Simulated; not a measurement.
# Rb3Pt: a trial structure relaxed

Aim: relax Rb3Pt from this start, anti-BiF3 (D0_3) type (Fm-3m, No. 225), and see where it ends.

Computed with an electronic-structure code (DFT PBE, scalar-relativistic, plane waves, PAW, unless a step's input says otherwise).

## Step 1: The structure to begin with

The structure is cubic, space group Fm-3m (No. 225). The conventional cell has a = 8.928 Å, b = 8.928 Å, c = 8.928 Å, α = 90.00°, β = 90.00°, γ = 90.00°. Around Rb (site symmetry m-3m) lie 8 Rb at 3.87 Å. Rb (site symmetry -43m) is surrounded by 4 Rb at 3.87 Å and 4 Pt at 3.87 Å. Pt (site symmetry m-3m) has 8 Rb at 3.87 Å as nearest neighbours.

Coordinates:

```
Rb Pt
1.0
     0.00000    4.46383    4.46383
     4.46383    0.00000    4.46383
     4.46383    4.46383    0.00000
Rb Pt
3 1
Direct
  0.50000 0.50000 0.50000
  0.25000 0.25000 0.25000
  0.75000 0.75000 0.75000
  0.00000 0.00000 0.00000
```

This is candidate A: anti-BiF3 (D0_3) type (Fm-3m, No. 225).

## Step 2: Quick check of gap, pressure and forces (candidate A)

The input, input.yaml:

```yaml
crystal:
  lattice:
    - [0.0, 4.4638343159, 4.4638343159]
    - [4.4638343159, 0.0, 4.4638343159]
    - [4.4638343159, 4.4638343159, 0.0]
  atoms:
    - { symbol: Rb, position: [0.5, 0.5, 0.5] }
    - { symbol: Rb, position: [0.25, 0.25, 0.25] }
    - { symbol: Rb, position: [0.75, 0.75, 0.75] }
    - { symbol: Pt, position: [0.0, 0.0, 0.0] }
basis:
  ecutwfc: 420
kpoints:
  mp_grid: { grid: [4, 4, 4] }
hamiltonian:
  xc: pbe
scf:
  occupations: { method: gaussian, width: 0.1 }
  lower_state_search: "off"
output:
  forces: true
  stress: true
  eigenvalues: true
```

Started as:

```sh
dft run input.yaml --threads 1 --pin off --max-ram 2560MiB --backend cpu --events-out ev --progress --plain --runs-dir out
```

The log of the run, cut to the lines that bear on the results:

```text
[...]
SCF converged after 8 iterations
Free energy (F): -22324.135495 eV
[...]
E sigma→0 (E₀):  -22324.122095 eV
Entropy (-TS):   -0.026798 eV (-6.700 meV/atom)
Fermi energy:    5.711865 eV
[...]
--- Forces (eV/Å), atoms counted from 1 ---
  atom   1  Rb    -0.00000000     0.00000000     0.00000000
  atom   2  Rb     0.00000000    -0.00000000    -0.00000000
  atom   3  Rb    -0.00000000     0.00000000    -0.00000000
  atom   4  Pt    -0.00000000     0.00000000     0.00000000
[...]
--- Stress (GPa, compression-positive) ---
       -0.836869       0.000000      -0.000000
        0.000000      -0.836869       0.000000
        0.000000       0.000000      -0.836869
  P = ⅓ Tr σ = -0.8369 GPa (-8.369 kbar)
--- Band table (eV; the first three rows and the last of 8) ---
  k-point 0: bands = ["-90.6178", "-44.8738", "-44.8738", "-44.8738", "-23.4695", "-22.6269", "-22.6090", "-7.6105", "-7.6105", "-7.6105", "-6.8149", "-6.8149", "-6.8149", "-6.6369", "-6.6369", "-6.6369", "2.5574", "4.4892", "4.4892", "4.6256", "4.6256", "4.6256", "7.3494", "7.3494", [...]
[...]
```

Wall time 2.3 s (1 thread of Arm Neoverse V2, shared host); peak memory 0.38 GiB.

From the probe: pressure -0.8 GPa, largest force 0.00 eV/Å, gap on this mesh none (metal). The gap decides the next run's mesh: 10×10×10 points.

## Step 3: Relaxing cell and atoms (candidate A)

input.yaml: that of step 2 with these lines changed.

```diff
@@ -13,3 +13,3 @@
 kpoints:
-  mp_grid: { grid: [4, 4, 4] }
+  mp_grid: { grid: [10, 10, 10] }
 hamiltonian:
@@ -18,3 +18,2 @@
   occupations: { method: gaussian, width: 0.1 }
-  lower_state_search: "off"
 output:
@@ -23 +22,6 @@
   eigenvalues: true
+relax:
+  adjacent_minimum: "off"
+  f_tol: 0.01
+  max_steps: 80
+  cell: { stress_tol: 0.05 }
```

Started as:

```sh
dft run input.yaml --threads 1 --pin off --max-ram 2560MiB --backend cpu --events-out ev --progress --plain --runs-dir out
```

The log of the run:

```text
Warning: RAYON_NUM_THREADS=1 ignored (pool sized by the plan → 1); use --threads N
Engine: dft, aarch64-unknown-linux-gnu
Pseudopotentials: kind: paw
Pseudopotential: Rb, paw, valence charge 9, recommended cutoff 420 eV (normal), Rb.paw
Pseudopotential: Pt, paw, valence charge 18, recommended cutoff 420 eV (normal), Pt.paw
Functional definition: PBE
  parameter kappa = 0.804
  parameter beta = 0.06672455060314922
  exchange = pbe_x(kappa = kappa, mu = beta*pi^2/3)
  correlation = pbe_c(beta = beta)
Crystal: 4 atoms, lattice volume = 177.891 Å³
Basis set: ecut = 420 eV, 3479 PW (Γ), exchange–correlation on 90×90×90 points (8 copies of the dense FFT grid, shifted against one another)
Bands: 27, of which v1, the nominal top of the filled ones, is band 23 counted from 1 (22 counted from 0)
Symmetry: 48 space group operations
Space group: Fm-3m (ITA 225), of the structure as read, at distance tolerance 5.6e-5 Å
k-points: 47 of 1000
Non-local potential: Rb, projectors of the file, l = 0: 3, l = 1: 2, l = 2: 2
Non-local potential: Pt, projectors of the file, l = 0: 3, l = 1: 2, l = 2: 2, l = 3: 1
PAW form: soft (Blöchl's): semilocal exchange-correlation on the pseudo side does not see the compensation charge
PAW one-centre angular grid: Rb, 110 points (default); XC on 64 Gauss nodes
PAW one-centre angular grid: Pt, 590 points (default); XC on 64 Gauss nodes
Initial density: superposition of atomic densities (neutral atoms: chi_scale 0, normalization atom), corrected by the library's trained network
Initial wavefunctions: pseudopotential atomic-orbital guess
Functional: x = pbe(κ = 0.804, μ = 0.2195149727645171), c = pbe(β = 0.06672455060314922)
SCF iter   1: F=—  HF=-22324.139592 eV  |F-HF|=—  |Δ(HF+E_count)|=         —  Δρ=3.19e-3  dr2=3.53e-2  ethr=1.77e-3  ⟨swp⟩=6.1  Hψ=5584  notcnv=0
preconditioner: auto → Kerker (q_TF=auto, 2.170 Å⁻¹)  [metal: Δε(μ)=0.026 eV  Ē_g=9.611 eV  σ=0.100 eV  W_gap=0.14  n_scr=26 (ndim 8)  ℏωp=15.5 eV  f_vac=0.000  D(μ)=4.37/eV (n_scr^D=26)]
SCF iter   2: F=—  HF=-22324.136059 eV  |F-HF|=—  |Δ(HF+E_count)|=   3.53e-3  Δρ=1.34e-3  dr2=2.57e-3  ethr=7.84e-5  ⟨swp⟩=2.0  Hψ=1933  notcnv=0
SCF iter   3: F=—  HF=-22324.135889 eV  |F-HF|=—  |Δ(HF+E_count)|=   1.69e-4  Δρ=6.99e-4  dr2=1.37e-3  ethr=5.71e-6  ⟨swp⟩=2.0  Hψ=1510  notcnv=0
SCF iter   4: F=—  HF=-22324.135687 eV  |F-HF|=—  |Δ(HF+E_count)|=   2.03e-4  Δρ=3.63e-4  dr2=3.30e-4  ethr=3.03e-6  ⟨swp⟩=2.0  Hψ=1472  notcnv=0
SCF iter   5: F=—  HF=-22324.135605 eV  |F-HF|=—  |Δ(HF+E_count)|=   8.13e-5  Δρ=9.15e-5  dr2=3.65e-5  ethr=7.33e-7  ⟨swp⟩=2.4  Hψ=1875  notcnv=0
SCF iter   6: F=—  HF=-22324.135720 eV  |F-HF|=—  |Δ(HF+E_count)|=   1.14e-4  Δρ=1.90e-5  dr2=1.92e-6  ethr=8.12e-8  ⟨swp⟩=2.1  Hψ=1856  notcnv=0
SCF iter   7: F=-22324.135719 eV  HF=-22324.135719 eV  |F-HF|=6.24e-9  |Δ(HF+E_count)|=   5.53e-7  Δρ=5.15e-6  dr2=8.14e-8  ethr=2.22e-10  ⟨swp⟩=5.8  Hψ=6865  notcnv=0
SCF 1 converged in 7 iterations: F = -22324.135719 eV  dr2 = 8.14e-8
relax step   1: F+E_penalty+E_count = -22324.13571911 eV  Δ(F+E_penalty+E_count) = +0.000e0 eV  max|allowed force component| = 1.966e-17 eV/Å  Δτ_max = 0.0000 Å  P = -0.881 GPa  Ω = 177.891 Å³  (7 SCF iters, dr2 threshold 1.00e-7 eV, accepted)
Crystal: 4 atoms, lattice volume = 173.287 Å³
Basis set: ecut = 420 eV, 3383 PW (Γ), exchange–correlation on 90×90×90 points (8 copies of the dense FFT grid, shifted against one another)
Initial density: handed on by an earlier stage of this run
Initial wavefunctions: those handed on with the density
iter 1 solved again at ethr=8.08e-5 eV; its pass at ethr=3.10e-3 eV (dr2=3.64e-2 eV) is discarded
SCF iter   1: F=—  HF=-22324.163367 eV  |F-HF|=—  |Δ(HF+E_count)|=         —  Δρ=2.85e-3  dr2=3.42e-2  ethr=8.08e-5  ⟨swp⟩=1.0  Hψ=6359  notcnv=0
preconditioner: auto → Kerker (q_TF=auto, 2.179 Å⁻¹)  [metal: Δε(μ)=0.030 eV  Ē_g=9.628 eV  σ=0.100 eV  W_gap=0.17  n_scr=26 (ndim 8)  ℏωp=15.7 eV  f_vac=0.000  D(μ)=4.25/eV (n_scr^D=26)]
SCF iter   2: F=—  HF=-22324.158915 eV  |F-HF|=—  |Δ(HF+E_count)|=   4.45e-3  Δρ=1.19e-3  dr2=2.31e-3  ethr=7.60e-5  ⟨swp⟩=2.0  Hψ=1551  notcnv=0
SCF iter   3: F=—  HF=-22324.158595 eV  |F-HF|=—  |Δ(HF+E_count)|=   3.20e-4  Δρ=3.70e-4  dr2=2.30e-4  ethr=5.14e-6  ⟨swp⟩=2.0  Hψ=1504  notcnv=0
SCF iter   4: F=—  HF=-22324.158672 eV  |F-HF|=—  |Δ(HF+E_count)|=   7.75e-5  Δρ=4.30e-5  dr2=1.22e-5  ethr=5.12e-7  ⟨swp⟩=2.0  Hψ=2284  notcnv=0
SCF iter   5: F=—  HF=-22324.158670 eV  |F-HF|=—  |Δ(HF+E_count)|=   1.93e-6  Δρ=1.58e-5  dr2=6.78e-7  ethr=2.71e-8  ⟨swp⟩=2.0  Hψ=1585  notcnv=0
SCF iter   6: F=-22324.158670 eV  HF=-22324.158670 eV  |F-HF|=2.73e-8  |Δ(HF+E_count)|=   1.11e-8  Δρ=4.63e-6  dr2=7.51e-8  ethr=8.89e-10  ⟨swp⟩=6.0  Hψ=5270  notcnv=0
SCF 2 converged in 6 iterations: F = -22324.158670 eV  dr2 = 7.51e-8
relax step   2: F+E_penalty+E_count = -22324.15867032 eV  Δ(F+E_penalty+E_count) = -2.295e-2 eV  max|allowed force component| = 1.018e-16 eV/Å  Δτ_max = 0.0000 Å  P = -0.702 GPa  Ω = 173.287 Å³  energy of the carried Pulay correction = +1.461e-4 eV  (6 SCF iters, dr2 threshold 4.00e-7 eV, accepted)
Crystal: 4 atoms, lattice volume = 157.343 Å³
Basis set: ecut = 420 eV, 3119 PW (Γ), exchange–correlation on 90×90×90 points (8 copies of the dense FFT grid, shifted against one another)
iter 1 solved again at ethr=9.28e-4 eV; its pass at ethr=3.10e-3 eV (dr2=4.17e-1 eV) is discarded
SCF iter   1: F=—  HF=-22324.248035 eV  |F-HF|=—  |Δ(HF+E_count)|=         —  Δρ=1.07e-2  dr2=4.27e-1  ethr=9.28e-4  ⟨swp⟩=1.0  Hψ=6629  notcnv=0
preconditioner: auto → Kerker (q_TF=auto, 2.215 Å⁻¹)  [metal: Δε(μ)=0.068 eV  Ē_g=9.680 eV  σ=0.100 eV  W_gap=0.33  n_scr=26 (ndim 8)  ℏωp=16.5 eV  f_vac=0.000  D(μ)=3.69/eV (n_scr^D=14)]
SCF iter   2: F=—  HF=-22324.192550 eV  |F-HF|=—  |Δ(HF+E_count)|=   5.55e-2  Δρ=4.15e-3  dr2=2.47e-2  ethr=9.28e-4  ⟨swp⟩=2.0  Hψ=1756  notcnv=0
SCF iter   3: F=—  HF=-22324.189224 eV  |F-HF|=—  |Δ(HF+E_count)|=   3.33e-3  Δρ=1.40e-3  dr2=2.31e-3  ethr=5.50e-5  ⟨swp⟩=2.0  Hψ=1880  notcnv=0
SCF iter   4: F=—  HF=-22324.188893 eV  |F-HF|=—  |Δ(HF+E_count)|=   3.31e-4  Δρ=2.68e-4  dr2=3.55e-4  ethr=5.13e-6  ⟨swp⟩=2.0  Hψ=2276  notcnv=0
SCF iter   5: F=—  HF=-22324.188962 eV  |F-HF|=—  |Δ(HF+E_count)|=   6.99e-5  Δρ=1.06e-4  dr2=2.92e-5  ethr=7.89e-7  ⟨swp⟩=2.0  Hψ=1570  notcnv=0
SCF iter   6: F=—  HF=-22324.188959 eV  |F-HF|=—  |Δ(HF+E_count)|=   3.71e-6  Δρ=1.87e-5  dr2=8.37e-7  ethr=6.49e-8  ⟨swp⟩=2.0  Hψ=1498  notcnv=0
SCF iter   7: F=-22324.188959 eV  HF=-22324.188959 eV  |F-HF|=4.57e-8  |Δ(HF+E_count)|=   8.35e-8  Δρ=5.89e-6  dr2=8.47e-8  ethr=8.89e-10  ⟨swp⟩=6.6  Hψ=5807  notcnv=0
SCF 3 converged in 7 iterations: F = -22324.188959 eV  dr2 = 8.47e-8
relax step   3: F+E_penalty+E_count = -22324.18895875 eV  Δ(F+E_penalty+E_count) = -3.029e-2 eV  max|allowed force component| = 9.772e-17 eV/Å  Δτ_max = 0.0000 Å  P = +0.182 GPa  Ω = 157.343 Å³  energy of the carried Pulay correction = +6.832e-4 eV  (7 SCF iters, dr2 threshold 4.00e-7 eV, accepted)
Crystal: 4 atoms, lattice volume = 160.375 Å³
iter 1 solved again at ethr=3.21e-5 eV; its pass at ethr=3.10e-3 eV (dr2=1.44e-2 eV) is discarded
SCF iter   1: F=—  HF=-22324.192567 eV  |F-HF|=—  |Δ(HF+E_count)|=         —  Δρ=2.01e-3  dr2=1.52e-2  ethr=3.21e-5  ⟨swp⟩=1.1  Hψ=6328  notcnv=0
preconditioner: auto → Kerker (q_TF=auto, 2.208 Å⁻¹)  [metal: Δε(μ)=0.015 eV  Ē_g=9.754 eV  σ=0.100 eV  W_gap=0.08  n_scr=26 (ndim 8)  ℏωp=16.3 eV  f_vac=0.000  D(μ)=3.89/eV (n_scr^D=26)]
SCF iter   2: F=—  HF=-22324.190286 eV  |F-HF|=—  |Δ(HF+E_count)|=   2.28e-3  Δρ=7.11e-4  dr2=5.89e-4  ethr=3.21e-5  ⟨swp⟩=2.0  Hψ=1551  notcnv=0
SCF iter   3: F=—  HF=-22324.190220 eV  |F-HF|=—  |Δ(HF+E_count)|=   6.54e-5  Δρ=2.74e-4  dr2=1.23e-4  ethr=1.31e-6  ⟨swp⟩=2.4  Hψ=2204  notcnv=0
SCF iter   4: F=—  HF=-22324.190206 eV  |F-HF|=—  |Δ(HF+E_count)|=   1.41e-5  Δρ=3.20e-5  dr2=3.59e-6  ethr=2.72e-7  ⟨swp⟩=2.0  Hψ=2278  notcnv=0
SCF iter   5: F=—  HF=-22324.190309 eV  |F-HF|=—  |Δ(HF+E_count)|=   1.03e-4  Δρ=7.96e-6  dr2=2.85e-7  ethr=7.98e-9  ⟨swp⟩=2.0  Hψ=1587  notcnv=0
SCF iter   6: F=-22324.190309 eV  HF=-22324.190309 eV  |F-HF|=2.31e-9  |Δ(HF+E_count)|=   3.43e-8  Δρ=2.66e-6  dr2=1.67e-8  ethr=1.83e-10  ⟨swp⟩=6.6  Hψ=5886  notcnv=0
SCF 4 converged in 6 iterations: F = -22324.190309 eV  dr2 = 1.67e-8
relax step   4: F+E_penalty+E_count = -22324.19030878 eV  Δ(F+E_penalty+E_count) = -1.350e-3 eV  max|allowed force component| = 4.857e-17 eV/Å  Δτ_max = 0.0000 Å  P = -0.024 GPa  Ω = 160.375 Å³  energy of the carried Pulay correction = +5.772e-4 eV  (6 SCF iters, dr2 threshold 8.24e-8 eV, accepted)
Initial wavefunctions: pseudopotential atomic-orbital guess (no wavefunctions were taken with the density)
iter 1 solved again at ethr=5.45e-7 eV; its pass at ethr=3.10e-3 eV (dr2=2.45e-4 eV) is discarded
SCF iter   1: F=—  HF=-22324.189445 eV  |F-HF|=—  |Δ(HF+E_count)|=         —  Δρ=1.00e-4  dr2=2.62e-6  ethr=5.45e-7  ⟨swp⟩=3.2  Hψ=9269  notcnv=0
preconditioner: auto → Kerker (q_TF=auto, 2.208 Å⁻¹)  [metal: Δε(μ)=0.014 eV  Ē_g=9.738 eV  σ=0.100 eV  W_gap=0.08  n_scr=26 (ndim 8)  ℏωp=16.3 eV  f_vac=0.000  D(μ)=3.88/eV (n_scr^D=26)]
SCF iter   2: F=—  HF=-22324.189562 eV  |F-HF|=—  |Δ(HF+E_count)|=   1.17e-4  Δρ=5.04e-5  dr2=6.37e-7  ethr=5.82e-9  ⟨swp⟩=2.0  Hψ=2313  notcnv=0
SCF iter   3: F=—  HF=-22324.189563 eV  |F-HF|=—  |Δ(HF+E_count)|=   7.76e-7  Δρ=6.80e-6  dr2=1.11e-7  ethr=1.41e-9  ⟨swp⟩=2.0  Hψ=2329  notcnv=0
SCF iter   4: F=—  HF=-22324.189563 eV  |F-HF|=—  |Δ(HF+E_count)|=   5.58e-9  Δρ=1.88e-6  dr2=2.08e-9  ethr=2.48e-10  ⟨swp⟩=2.0  Hψ=1542  notcnv=0
SCF iter   5: F=—  HF=-22324.189563 eV  |F-HF|=—  |Δ(HF+E_count)|=   3.17e-9  Δρ=2.78e-7  dr2=1.91e-10  ethr=4.63e-12  ⟨swp⟩=2.0  Hψ=1588  notcnv=0
SCF iter   6: F=—  HF=-22324.189563 eV  |F-HF|=—  |Δ(HF+E_count)|=  1.82e-11  Δρ=1.14e-7  dr2=4.72e-11  ethr=1.00e-12  ⟨swp⟩=5.1  Hψ=5007  notcnv=0
SCF iter   7: F=-22324.189563 eV  HF=-22324.189563 eV  |F-HF|=1.09e-11  |Δ(HF+E_count)|=    0.00e0  Δρ=2.09e-8  dr2=1.85e-12  ethr=1.00e-12  ⟨swp⟩=4.0  Hψ=4034  notcnv=0
SCF 5 converged in 7 iterations: F = -22324.189563 eV  dr2 = 1.85e-12
relax step   5: F+E_penalty+E_count = -22324.18956293 eV  Δ(F+E_penalty+E_count) = +7.459e-4 eV  max|allowed force component| = 5.204e-17 eV/Å  Δτ_max = 0.0000 Å  P = -0.022 GPa  Ω = 160.375 Å³  stress off target by 2.19e-2 GPa  SCF on the basis re-selected at this cell (its energy is not comparable with the rows above)  (7 SCF iters)
basis re-selected at this cell: Δ(F+E_penalty+E_count) = +7.459e-4 eV, ΔP = +0.002 GPa vs the last step (what re-selecting the basis moved, of the pressure what is left beyond the Pulay correction that the steps carried, after the strain that the cell walked since its last selection, with what the two solves' SCF thresholds leave and, on support functions, any second-order correction that the steps lacked; it is no measure of the basis error at this ecutwfc). This SCF's stress stands 2.19e-2 GPa from its target on what of the cell is left free (relax.cell.stress_tol is 5.00e-2 GPa) and its largest allowed force component is 5.20e-17 eV/Å (relax.f_tol is 1.00e-2 eV/Å): within both
SCF converged after 7 iterations
Free energy (F): -22324.189563 eV
Harris-Foulkes:  -22324.189563 eV  (|F-HF|=1.09e-11)
Internal energy: -22324.170186 eV  (E = F + TS)
E sigma→0 (E₀):  -22324.179874 eV
Entropy (-TS):   -0.019377 eV (-4.844 meV/atom)
Fermi energy:    6.650798 eV
--- Per-component energies (eV) ---
  E_band       = -618.499649
  E_kinetic    = 1216.910574
  E_local      = -4633.721296  (includes V_loc(G=0)·N_el)
  E_nonlocal   = 722.583941
  E_hartree    = 1594.718588
  E_xc         = -652.258493
  E_vxc        = -711.602023  (∫ρ·V_xc dr)
  E_paw        = -17309.357804  (= ΣΔE_a)
  E_vpaw       = -402.108239  (= ΣTr[D̂ρ^β])
  E_aug_tail   = 0.000200  (compensation charges beyond the density's cutoff)
  E_ewald      = -3263.045895
  E_smearing   = -0.019377  (= −TS)
  E_closure    = 0.000000  (closes the sum)
  Σ components = -22324.189563   (vs F -22324.189563, Δ=0.00e0)
--- Forces (eV/Å), atoms counted from 1 ---
  atom   1  Rb     0.00000000    -0.00000000    -0.00000000
  atom   2  Rb    -0.00000000    -0.00000000     0.00000000
  atom   3  Rb     0.00000000     0.00000000    -0.00000000
  atom   4  Pt    -0.00000000    -0.00000000    -0.00000000
  max |Σ_I F_I| component: 2.31e-17 eV/Å
--- Stress (GPa, compression-positive) ---
       -0.021892       0.000000       0.000000
        0.000000      -0.021892       0.000000
        0.000000       0.000000      -0.021892
  P = ⅓ Tr σ = -0.0219 GPa (-0.219 kbar)
--- Band table (eV; the first three rows and the last of 47) ---
  k-point 0: bands = ["-89.8827", "-44.1343", "-44.1343", "-44.1343", "-22.5647", "-21.6876", "-21.6614", "-6.7345", "-6.7345", "-6.7345", "-5.9188", "-5.9188", "-5.9188", "-5.6663", "-5.6663", "-5.6663", "3.2427", "5.1710", "5.1710", "5.3681", "5.3681", "5.3681", "8.2119", "8.2119", "8.2119", "8.9179", "8.9179"]
  k-point 1: bands = ["-89.8827", "-44.1344", "-44.1343", "-44.1343", "-22.5642", "-21.6873", "-21.6623", "-6.7384", "-6.7384", "-6.7378", "-5.9113", "-5.9113", "-5.9021", "-5.6829", "-5.6698", "-5.6698", "3.3228", "5.1851", "5.1851", "5.3561", "5.3674", "5.3674", "7.8335", "8.1406", "8.1406", "9.0561", "9.0561"]
  k-point 2: bands = ["-89.8827", "-44.1343", "-44.1343", "-44.1343", "-22.5629", "-21.6864", "-21.6647", "-6.7482", "-6.7482", "-6.7446", "-5.8911", "-5.8911", "-5.8603", "-5.7259", "-5.6800", "-5.6800", "3.5461", "5.2219", "5.2219", "5.3269", "5.3657", "5.3657", "7.2676", "8.0273", "8.0273", "9.3460", "9.3460"]
  k-point 46: bands = ["-89.8827", "-44.1344", "-44.1344", "-44.1343", "-22.5578", "-21.6802", "-21.6767", "-6.8266", "-6.7740", "-6.7316", "-5.9623", "-5.7964", "-5.7562", "-5.7363", "-5.7020", "-5.6937", "4.4843", "5.1873", "5.1971", "5.2728", "5.3421", "5.3739", "6.9592", "7.4217", "7.8390", "8.8392", "9.4583"]
--- Relaxed structure (4 steps of the walk, 4 accepted, 1 SCFs on fresh bases) ---
  F+E_penalty+E_count = -22324.18956293 eV   max|allowed force component| = 5.204e-17 eV/Å   (the final SCF, on the basis selected at the relaxed cell)
  cell:  # Å, volume = 160.3747 Å³
    - [8.916901057567282e-34, 4.312230195477822, 4.312230195477823]
    - [4.312230195477822, 3.375683971793328e-34, 4.312230195477823]
    - [4.312230195477822, 4.312230195477822, -1.6751035558144252e-33]
  atoms:
    - { symbol: Rb, position: [0.5, 0.5, 0.5] }
    - { symbol: Rb, position: [0.25, 0.25, 0.25] }
    - { symbol: Rb, position: [0.7499999999999999, 0.7499999999999999, 0.7500000000000001] }
    - { symbol: Pt, position: [-2.307818412693319e-34, -2.584217307300211e-35, 1.02245119549704e-34] }
```

It took 57 s on 1 thread of Arm Neoverse V2, shared host; peak memory 0.51 GiB.

Relaxation path:

```
step  E - E(step 1) (eV/cell)  largest force component (eV/Å)  pressure (GPa)  volume (Å³)
   1                   0.0000                          0.0000           -0.88       177.89
   2                  -0.0230                          0.0000           -0.70       173.29
   3                  -0.0532                          0.0000            0.18       157.34
   4                  -0.0546                          0.0000           -0.02       160.37
   5                  -0.0538                          0.0000           -0.02       160.37
```

Step 1 is the start. Step 5 repeats the geometry before it on a plane-wave basis chosen anew for that cell, so its energy need not be comparable with the rows above.

Lengths and angles in the start's conventional setting:

|  | before | after | change |
| --- | --- | --- | --- |
| a (Å) | 8.928 | 8.624 | -3.4 % |
| b (Å) | 8.928 | 8.624 | -3.4 % |
| c (Å) | 8.928 | 8.624 | -3.4 % |
| volume (Å³/atom) | 44.47 | 40.09 | -9.8 % |
| shortest distance (Å) | 3.866 | 3.735 | -3.4 % |
| space group (0.01 Å) | Fm-3m | Fm-3m | same |

Forces and stress were held to the start's 48 operations: a distortion of lower symmetry was not tested.

(Continued in part 2 of 2.)
